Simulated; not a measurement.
**Ni2Ge: a trial structure relaxed**

Aim: relax Ni2Ge from this start, structure listed in a database for this formula (Pnma, No. 62), and see where it ends.

Method: DFT PBE, scalar-relativistic, plane waves, PAW.

## (1) Starting point

The structure is orthorhombic, space group Pnma (No. 62). Conventional cell: a = 5.096 Å, b = 3.788 Å, c = 7.179 Å, α = 90.00°, β = 90.00°, γ = 90.00°. Around Ni (site symmetry m) lie 5 Ge at 2.34 to 2.79 Å and 8 Ni at 2.61 to 2.76 Å. Ni (site symmetry m) has 5 Ge at 2.40 to 2.60 Å and 8 Ni at 2.61 to 2.76 Å as nearest neighbours. Around Ge (site symmetry m) lie 9 Ni at 2.34 to 2.60 Å.

Structure file:

```
Ni Ge
1.0
     5.09613    0.00000    0.00000
     0.00000    3.78795    0.00000
     0.00000    0.00000    7.17852
Ni Ge
8 4
Direct
  0.17095 0.75000 0.44045
  0.82905 0.25000 0.55955
  0.67095 0.75000 0.05955
  0.32905 0.25000 0.94045
  0.54451 0.75000 0.70656
  0.45548 0.25000 0.29344
  0.04451 0.75000 0.79344
  0.95549 0.25000 0.20656
  0.21260 0.75000 0.11401
  0.78740 0.25000 0.88599
  0.71260 0.75000 0.38599
  0.28740 0.25000 0.61401
```

## (2) Probe: one point at the start

File input.yaml:

```yaml
crystal:
  lattice:
    - [5.09612578, 0.0, 0.0]
    - [0.0, 3.78795382, 0.0]
    - [0.0, 0.0, 7.17851986]
  atoms:
    - { symbol: Ni, position: [0.17095228, 0.75, 0.4404533], spin: 2.0 }
    - { symbol: Ni, position: [0.82904772, 0.25, 0.5595467], spin: 2.0 }
    - { symbol: Ni, position: [0.67095228, 0.75, 0.0595467], spin: 2.0 }
    - { symbol: Ni, position: [0.32904772, 0.25, 0.9404533], spin: 2.0 }
    - { symbol: Ni, position: [0.544515, 0.75, 0.70656487], spin: 2.0 }
    - { symbol: Ni, position: [0.455485, 0.25, 0.29343513], spin: 2.0 }
    - { symbol: Ni, position: [0.044515, 0.75, 0.79343513], spin: 2.0 }
    - { symbol: Ni, position: [0.955485, 0.25, 0.20656487], spin: 2.0 }
    - { symbol: Ge, position: [0.212596, 0.75, 0.11400951] }
    - { symbol: Ge, position: [0.787404, 0.25, 0.88599049] }
    - { symbol: Ge, position: [0.712596, 0.75, 0.38599049] }
    - { symbol: Ge, position: [0.287404, 0.25, 0.61400951] }
basis:
  ecutwfc: 420
kpoints:
  mp_grid: { grid: [4, 6, 4] }
hamiltonian:
  xc: pbe
scf:
  occupations: { method: gaussian, width: 0.1 }
  lower_state_search: "off"
output:
  forces: true
  stress: true
  eigenvalues: true
  populations: true
magnetization:
  spin_polarized: true
```

Run with:

```sh
$ dft run input.yaml --threads 4 --pin off --max-ram 10240MiB --backend cpu --events-out ev --progress --plain --runs-dir out
```

Log, shortened:

```text
Warning: RAYON_NUM_THREADS=4 ignored (pool sized by the plan → 4); use --threads N
[...]
Pseudopotentials: kind: paw
Pseudopotential: Ni, paw, valence charge 18, recommended cutoff 420 eV (normal), Ni.paw
Pseudopotential: Ge, paw, valence charge 14, recommended cutoff 420 eV (normal), Ge.paw
Functional definition: PBE
[...]
Crystal: 12 atoms, lattice volume = 138.573 Å³
Basis set: ecut = 420 eV, 2719 PW (Γ), exchange–correlation on 72×54×96 points (8 copies of the dense FFT grid, shifted against one another)
Bands: 130, of which v1, the nominal top of the filled ones, is band 100 counted from 1 (99 counted from 0)
Symmetry: 8 space group operations
Space group: Pnma (ITA 62), of the structure as read, at distance tolerance 5.2e-5 Å
Magnetic group: BNS 62.441 (UNI 539), of the structure as read, at distance tolerance 5.2e-5 Å
k-points: 36 of 96
[...]
Starting moments: Σ|m| = 16 μB on 8 of 12 sites
[...]
SCF iter   1: F=—  HF=-63898.600102 eV  |F-HF|=—  |Δ(HF+E_count)|=         —  Δρ=2.17e-1 (↑1.10e-1 ↓2.17e-1)  dr2=1.49e1  dr2_m=3.32e1  M=3.160 μB ∫|m|=4.568 μB  β_m=0.30  ethr=3.10e-3  ⟨swp⟩=5.1  Hψ=29866  notcnv=0  defer=135
[...]
spin=Collinear: Kerker preconditioning applied to the charge; magnetization (m = ρ↑ − ρ↓) channel mixes plain (no charge-response kernel on spin).
[...]
spin-set hold released at iteration 2 (the charge has settled, or the pull on large starting moments outlasts its swing): the magnetisation degrees of freedom join the quasi-Newton model from the next iteration; the mixer history was flushed
[...]
WARN: the starting moments were not kept: the SCF closed with an absolute magnetisation of 1.4e-5 μB, where they sum to 16 μB in size (8 sites). That is at most 0.1 of that sum. Measured as dr2_m measures the in/out step, that magnetisation stands 8.0e-11 eV from none, at or under the [...]
SCF converged after 16 iterations
Magnetization: -0.0000 μB (100.0000 up, 100.0000 down)
Absolute magnetization: 0.0000 μB (∫|ρ↑−ρ↓|, with the PAW one-centre terms)
Spin contamination: 0.0000 ħ² per cell (⟨S²⟩ above its minimum at these occupations)
[...]
Free energy (F): -63901.181337 eV
[...]
E sigma→0 (E₀):  -63901.166740 eV
Entropy (-TS):   -0.029195 eV (-2.433 meV/atom)
Fermi energy:    18.204411 eV
[...]
--- Forces (eV/Å), atoms counted from 1 ---
  atom   1  Ni     0.02627490     0.00000000    -0.03871480
  atom   2  Ni    -0.02627490     0.00000000     0.03871480
  atom   3  Ni     0.02627490    -0.00000000     0.03871480
  atom   4  Ni    -0.02627490    -0.00000000    -0.03871480
  atom   5  Ni    -0.00950472    -0.00000000     0.08974258
  atom   6  Ni     0.00950472     0.00000000    -0.08974258
  atom   7  Ni    -0.00950472     0.00000000    -0.08974258
  atom   8  Ni     0.00950472    -0.00000000     0.08974258
[...]
--- Stress (GPa, compression-positive) ---
        6.206989       0.000000       0.000000
        0.000000       8.225373       0.000000
        0.000000       0.000000       7.402051
  P = ⅓ Tr σ = 7.2781 GPa (72.781 kbar)
--- Band table (eV; the first three rows and the last of 72) ---
[...]
--- Löwdin populations: 12 sites ---
  site symbol       q [e]    m [muB]
     0     Ni     17.5418     0.0000
     1     Ni     17.5418     0.0000
     2     Ni     17.5418     0.0000
     3     Ni     17.5418     0.0000
     4     Ni     17.5443    -0.0000
     5     Ni     17.5443    -0.0000
     6     Ni     17.5443    -0.0000
     7     Ni     17.5443    -0.0000
     8     Ge     14.5490     0.0000
     9     Ge     14.5490     0.0000
    10     Ge     14.5490     0.0000
    11     Ge     14.5490     0.0000
  spilling = 0.007298 (of n_electrons = 200.000000)
```

Wall time 20 s (4 threads of Intel Xeon 6975P-C (Granite Rapids), shared host); peak memory 1.3 GiB.

By site:

```
atom  Löwdin electrons
 Ni1             17.54
 Ni2             17.54
 Ni3             17.54
 Ni4             17.54
 Ni5             17.54
 Ni6             17.54
 Ni7             17.54
 Ni8             17.54
 Ge9             14.55
Ge10             14.55
Ge11             14.55
Ge12             14.55
```

The Löwdin counts miss 1.46 of the 200 electrons, which the atomic orbitals do not span, so they are no charges.

The probe gives pressure 7.3 GPa, largest force 0.09 eV/Å, gap on this mesh none (metal). With stress or forces this large, a rough relaxation on a coarse mesh goes ahead of the careful one.

## (3) Rough relaxation on the coarse mesh

File input.yaml:

```yaml
crystal:
  lattice:
    - [5.09612578, 0.0, 0.0]
    - [0.0, 3.78795382, 0.0]
    - [0.0, 0.0, 7.17851986]
  atoms:
    - { symbol: Ni, position: [0.17095228, 0.75, 0.4404533] }
    - { symbol: Ni, position: [0.82904772, 0.25, 0.5595467] }
    - { symbol: Ni, position: [0.67095228, 0.75, 0.0595467] }
    - { symbol: Ni, position: [0.32904772, 0.25, 0.9404533] }
    - { symbol: Ni, position: [0.544515, 0.75, 0.70656487] }
    - { symbol: Ni, position: [0.455485, 0.25, 0.29343513] }
    - { symbol: Ni, position: [0.044515, 0.75, 0.79343513] }
    - { symbol: Ni, position: [0.955485, 0.25, 0.20656487] }
    - { symbol: Ge, position: [0.212596, 0.75, 0.11400951] }
    - { symbol: Ge, position: [0.787404, 0.25, 0.88599049] }
    - { symbol: Ge, position: [0.712596, 0.75, 0.38599049] }
    - { symbol: Ge, position: [0.287404, 0.25, 0.61400951] }
basis:
  ecutwfc: 420
kpoints:
  mp_grid: { grid: [4, 4, 4] }
hamiltonian:
  xc: pbe
scf:
  occupations: { method: gaussian, width: 0.1 }
  lower_state_search: "off"
output:
  forces: true
  stress: true
  eigenvalues: true
relax:
  adjacent_minimum: "off"
  f_tol: 0.04
  max_steps: 70
  cell: { stress_tol: 0.4 }
```

Run with:

```sh
$ dft run input.yaml --threads 4 --pin off --max-ram 10240MiB --backend cpu --events-out ev --progress --plain --runs-dir out
```

Log:

```text
Warning: RAYON_NUM_THREADS=4 ignored (pool sized by the plan → 4); use --threads N
Engine: dft, x86_64-unknown-linux-gnu
[... 4 set-up lines as earlier in the session ...]
  parameter kappa = 0.804
  parameter beta = 0.06672455060314922
  exchange = pbe_x(kappa = kappa, mu = beta*pi^2/3)
  correlation = pbe_c(beta = beta)
Crystal: 12 atoms, lattice volume = 138.573 Å³
Basis set: ecut = 420 eV, 2719 PW (Γ), exchange–correlation on 72×54×96 points (8 copies of the dense FFT grid, shifted against one another)
Bands: 120, of which v1, the nominal top of the filled ones, is band 100 counted from 1 (99 counted from 0)
[... 2 set-up lines as earlier in the session ...]
k-points: 27 of 64
Non-local potential: Ni, projectors of the file, l = 0: 3, l = 1: 2, l = 2: 3, l = 3: 1
Non-local potential: Ge, projectors of the file, l = 0: 2, l = 1: 2, l = 2: 3, l = 3: 1
PAW form: soft (Blöchl's): semilocal exchange-correlation on the pseudo side does not see the compensation charge
PAW one-centre angular grid: Ni, 590 points (default); XC on 64 Gauss nodes
PAW one-centre angular grid: Ge, 590 points (default); XC on 64 Gauss nodes
Initial density: superposition of atomic densities (neutral atoms: chi_scale 0, normalization atom), corrected by the library's trained network
Initial wavefunctions: pseudopotential atomic-orbital guess
Functional: x = pbe(κ = 0.804, μ = 0.2195149727645171), c = pbe(β = 0.06672455060314922)
SCF iter   1: F=—  HF=-63901.099484 eV  |F-HF|=—  |Δ(HF+E_count)|=         —  Δρ=7.75e-3  dr2=4.69e-2  ethr=1.77e-3  ⟨swp⟩=5.0  Hψ=9873  notcnv=0  defer=181
preconditioner: auto → Kerker (q_TF=auto, 2.900 Å⁻¹)  [metal: Δε(μ)=0.005 eV  Ē_g=14.492 eV  σ=0.100 eV  W_gap=0.03  n_scr=52 (ndim 8)  ℏωp=36.8 eV  f_vac=0.000  D(μ)=7.37/eV (n_scr^D=72)]
SCF iter   2: F=—  HF=-63901.097145 eV  |F-HF|=—  |Δ(HF+E_count)|=   2.34e-3  Δρ=3.20e-3  dr2=8.17e-3  ethr=2.34e-5  ⟨swp⟩=2.1  Hψ=5760  notcnv=0  defer=184
SCF iter   3: F=—  HF=-63901.097004 eV  |F-HF|=—  |Δ(HF+E_count)|=   1.42e-4  Δρ=7.52e-4  dr2=5.83e-4  ethr=4.09e-6  ⟨swp⟩=1.4  Hψ=3255  notcnv=0  defer=184
SCF iter   4: F=—  HF=-63901.096981 eV  |F-HF|=—  |Δ(HF+E_count)|=   2.28e-5  Δρ=2.16e-4  dr2=6.07e-5  ethr=2.91e-7  ⟨swp⟩=2.0  Hψ=4113  notcnv=0  defer=184
SCF iter   5: F=—  HF=-63901.096828 eV  |F-HF|=—  |Δ(HF+E_count)|=   1.53e-4  Δρ=1.09e-4  dr2=1.21e-5  ethr=3.03e-8  ⟨swp⟩=2.0  Hψ=4553  notcnv=0  defer=184
SCF iter   6: F=—  HF=-63901.096826 eV  |F-HF|=—  |Δ(HF+E_count)|=   2.07e-6  Δρ=3.43e-5  dr2=1.52e-6  ethr=6.07e-9  ⟨swp⟩=2.1  Hψ=4887  notcnv=0  defer=184
SCF iter   7: F=—  HF=-63901.096826 eV  |F-HF|=—  |Δ(HF+E_count)|=   1.90e-7  Δρ=1.39e-5  dr2=2.92e-7  ethr=7.59e-10  ⟨swp⟩=2.0  Hψ=4123  notcnv=0  defer=184
SCF iter   8: F=-63901.096826 eV  HF=-63901.096826 eV  |F-HF|=9.19e-8  |Δ(HF+E_count)|=   5.79e-8  Δρ=6.00e-6  dr2=4.52e-8  ethr=5.00e-11  ⟨swp⟩=9.4  Hψ=15341  notcnv=0
SCF 1 converged in 8 iterations: F = -63901.096826 eV  dr2 = 4.52e-8
relax step   1: F+E_penalty+E_count = -63901.09682569 eV  Δ(F+E_penalty+E_count) = +0.000e0 eV  max|allowed force component| = 8.168e-2 eV/Å  Δτ_max = 0.0000 Å  P = +7.433 GPa  Ω = 138.573 Å³  (8 SCF iters, dr2 threshold 1.00e-7 eV, accepted)
[... 14 lines left out ...]
relax step   2: F+E_penalty+E_count = -63901.19869798 eV  Δ(F+E_penalty+E_count) = -1.019e-1 eV  max|allowed force component| = 4.732e-2 eV/Å  Δτ_max = 0.0021 Å  P = +2.797 GPa  Ω = 141.826 Å³  energy of the carried Pulay correction = -1.360e-3 eV  (6 SCF iters, dr2 threshold 1.20e-6 eV, accepted)
[... 12 lines left out ...]
relax step   3: F+E_penalty+E_count = -63901.21783860 eV  Δ(F+E_penalty+E_count) = -1.914e-2 eV  max|allowed force component| = 2.269e-2 eV/Å  Δτ_max = 0.0031 Å  P = +0.181 GPa  Ω = 143.813 Å³  energy of the carried Pulay correction = -2.176e-3 eV  (6 SCF iters, dr2 threshold 1.20e-6 eV, accepted)
[... 13 lines left out ...]
relax step   4: F+E_penalty+E_count = -63901.21975386 eV  Δ(F+E_penalty+E_count) = -1.915e-3 eV  max|allowed force component| = 2.265e-2 eV/Å  Δτ_max = 0.0000 Å  P = +0.172 GPa  Ω = 143.813 Å³  stress off target by 3.66e-1 GPa  SCF on the basis re-selected at this cell (its energy is not comparable with the rows above)  (6 SCF iters)
basis re-selected at this cell: Δ(F+E_penalty+E_count) = -1.915e-3 eV, ΔP = -0.010 GPa vs the last step (what re-selecting the basis moved, of the pressure what is left beyond the Pulay correction that the steps carried, after the strain that the cell walked since its last selection, with what the two solves' SCF thresholds leave and, on support functions, any second-order correction that the steps lacked; it is no measure of the basis error at this ecutwfc). The dense FFT grid was sized anew with the basis: this SCF ran on 36×27×50 points, the steps before it on 36×27×48, so part of this shift can come from that change (see relax.cell in the input reference). This SCF's stress stands 3.66e-1 GPa from its target on what of the cell is left free (relax.cell.stress_tol is 4.00e-1 GPa) and its largest allowed force component is 2.27e-2 eV/Å (relax.f_tol is 4.00e-2 eV/Å): within both
SCF converged after 6 iterations
Free energy (F): -63901.219754 eV
Harris-Foulkes:  -63901.219754 eV  (|F-HF|=1.09e-10)
Internal energy: -63901.182291 eV  (E = F + TS)
E sigma→0 (E₀):  -63901.201023 eV
Entropy (-TS):   -0.037463 eV (-3.122 meV/atom)
Fermi energy:    17.361548 eV
--- Per-component energies (eV) ---
  E_band       = -2531.245108
  E_kinetic    = 2729.827095
  E_local      = -36302.700525  (includes V_loc(G=0)·N_el)
  E_nonlocal   = 6801.055359
  E_hartree    = 15454.954200
  E_xc         = -984.181393
  E_vxc        = -1138.632381  (∫ρ·V_xc dr)
  E_paw        = -21159.439169  (= ΣΔE_a)
  E_vpaw       = -5530.709696  (= ΣTr[D̂ρ^β])
  E_aug_tail   = 0.005821  (compensation charges beyond the density's cutoff)
  E_ewald      = -30440.703679
  E_smearing   = -0.037463  (= −TS)
  E_closure    = -0.000000  (closes the sum)
  Σ components = -63901.219754   (vs F -63901.219754, Δ=0.00e0)
--- Forces (eV/Å), atoms counted from 1 ---
  atom   1  Ni     0.01053692    -0.00000000    -0.00380607
  atom   2  Ni    -0.01053692     0.00000000     0.00380607
  atom   3  Ni     0.01053692     0.00000000     0.00380607
  atom   4  Ni    -0.01053692    -0.00000000    -0.00380607
  atom   5  Ni    -0.00099031     0.00000000     0.01180944
  atom   6  Ni     0.00099031     0.00000000    -0.01180944
  atom   7  Ni    -0.00099031    -0.00000000    -0.01180944
  atom   8  Ni     0.00099031     0.00000000     0.01180944
  atom   9  Ge    -0.02265037     0.00000000    -0.00891527
  atom  10  Ge     0.02265037    -0.00000000     0.00891527
  atom  11  Ge    -0.02265037     0.00000000     0.00891527
  atom  12  Ge     0.02265037    -0.00000000    -0.00891527
  max |Σ_I F_I| component: 6.94e-18 eV/Å
--- Stress (GPa, compression-positive) ---
       -0.023349       0.000000      -0.000000
        0.000000       0.365502      -0.000000
       -0.000000      -0.000000       0.172827
  P = ⅓ Tr σ = 0.1717 GPa (1.717 kbar)
--- Band table (eV; the first three rows and the last of 27) ---
  k-point 0: bands = ["-85.9482", "-85.9479", "-85.9451", "-85.9451", "-85.8156", "-85.8154", "-85.8109", "-85.8109", "-46.4278", "-46.4262", "-46.4249", "-46.4221", "-46.3799", "-46.3744", "-46.3614", "-46.3574", "-46.3211", "-46.3186", "-46.3018", "-46.3006", "-46.2796", "-46.2788", "-46.2787", "-46.2782", "-46.2499", "-46.2474", "-46.2145", "-46.2143", "-46.1901", "-46.1857", "-46.1680", "-46.1669", "-7.4514", "-7.4481", "-7.4447", "-7.4447", "-7.4401", "-7.4375", "-7.4321", "-7.4259", "-7.4232", "-7.4200", "-7.4147", "-7.4077", "-7.3989", "-7.3979", "-7.3937", "-7.3909", "-7.3903", "-7.3902", "-7.3882", "-7.3836", "4.6063", "6.9260", "7.0054", "8.5547", "11.0867", "11.4304", "12.4549", "12.6926", "12.8916", "13.0116", "13.3580", "13.5875", "13.5997", "13.6660", "13.8241", "14.0315", "14.3601", "14.4422", "14.4562", "14.4650", "14.5676", "14.6386", "14.9745", "15.1433", "15.1541", "15.1770", "15.3133", "15.3810", "15.4588", "15.4742", "15.6825", "15.6914", "15.7208", "15.7405", "15.7535", "15.8885", "15.9080", "15.9967", "15.9994", "16.1448", "16.1841", "16.2787", "16.3234", "16.3815", "16.5371", "16.5599", "16.7775", "17.1561", "17.6794", "18.1999", "19.1199", "19.5363", "19.8280", "20.1420", "20.6320", "20.7222", "21.4744", "21.5263", "21.6298", "22.3717", "23.3386", "23.9073", "24.2249", "24.6594", "25.6150", "25.6920", "26.1118", "26.1849"]
[... 3 lines left out ...]
--- Relaxed structure (3 steps of the walk, 3 accepted, 1 SCFs on fresh bases) ---
  F+E_penalty+E_count = -63901.21975386 eV   max|allowed force component| = 2.265e-2 eV/Å   (the final SCF, on the basis selected at the relaxed cell)
  cell:  # Å, volume = 143.8128 Å³
    - [5.149829559774343, 0.0, 0.0]
    - [0.0, 3.8452311547174465, 0.0]
    - [0.0, 0.0, 7.262434839487293]
  atoms:
    - { symbol: Ni, position: [0.17131724705536866, 0.7499999999999999, 0.4402173326365028] }
    - { symbol: Ni, position: [0.8286827529446313, 0.24999999999999994, 0.5597826673634971] }
    - { symbol: Ni, position: [0.6713172470553684, 0.7499999999999999, 0.059782667363497244] }
    - { symbol: Ni, position: [0.3286827529446313, 0.24999999999999994, 0.940217332636503] }
    - { symbol: Ni, position: [0.5441443493750917, 0.7499999999999999, 0.7065908687646839] }
    - { symbol: Ni, position: [0.45585565062490824, 0.24999999999999994, 0.29340913123531615] }
    - { symbol: Ni, position: [0.04414434937509174, 0.7499999999999999, 0.7934091312353162] }
    - { symbol: Ni, position: [0.9558556506249083, 0.24999999999999994, 0.20659086876468385] }
    - { symbol: Ge, position: [0.2122036951956193, 0.7499999999999999, 0.11360420135294184] }
    - { symbol: Ge, position: [0.7877963048043807, 0.24999999999999994, 0.8863957986470582] }
    - { symbol: Ge, position: [0.7122036951956193, 0.7499999999999999, 0.3863957986470582] }
    - { symbol: Ge, position: [0.2877963048043807, 0.24999999999999994, 0.6136042013529419] }
```

Wall time 17 s (4 threads of Intel Xeon 6975P-C (Granite Rapids), shared host); peak memory 0.93 GiB.

The steps of the relaxation:

| step | E - E(step 1) (eV/cell) | largest force component (eV/Å) | pressure (GPa) | volume (Å³) |
| --- | --- | --- | --- | --- |
| 1 | 0.0000 | 0.0817 | 7.43 | 138.57 |
| 2 | -0.1019 | 0.0473 | 2.80 | 141.83 |
| 3 | -0.1210 | 0.0227 | 0.18 | 143.81 |
| 4 | -0.1229 | 0.0226 | 0.17 | 143.81 |

Step 1 is the start. Step 4 repeats the geometry before it on a plane-wave basis chosen anew for that cell, so its energy need not be comparable with the rows above.

|  | before | after | change |
| --- | --- | --- | --- |
| a (Å) | 5.096 | 5.150 | +1.1 % |
| b (Å) | 3.788 | 3.845 | +1.5 % |
| c (Å) | 7.179 | 7.262 | +1.2 % |
| volume (Å³/atom) | 11.55 | 11.98 | +3.8 % |
| shortest distance (Å) | 2.343 | 2.375 | +1.4 % |
| space group (0.01 Å) | Pnma | Pnma | same |

Forces and stress were held to the start's 8 operations: a distortion of lower symmetry was not tested.

[end of part 1 of 2]
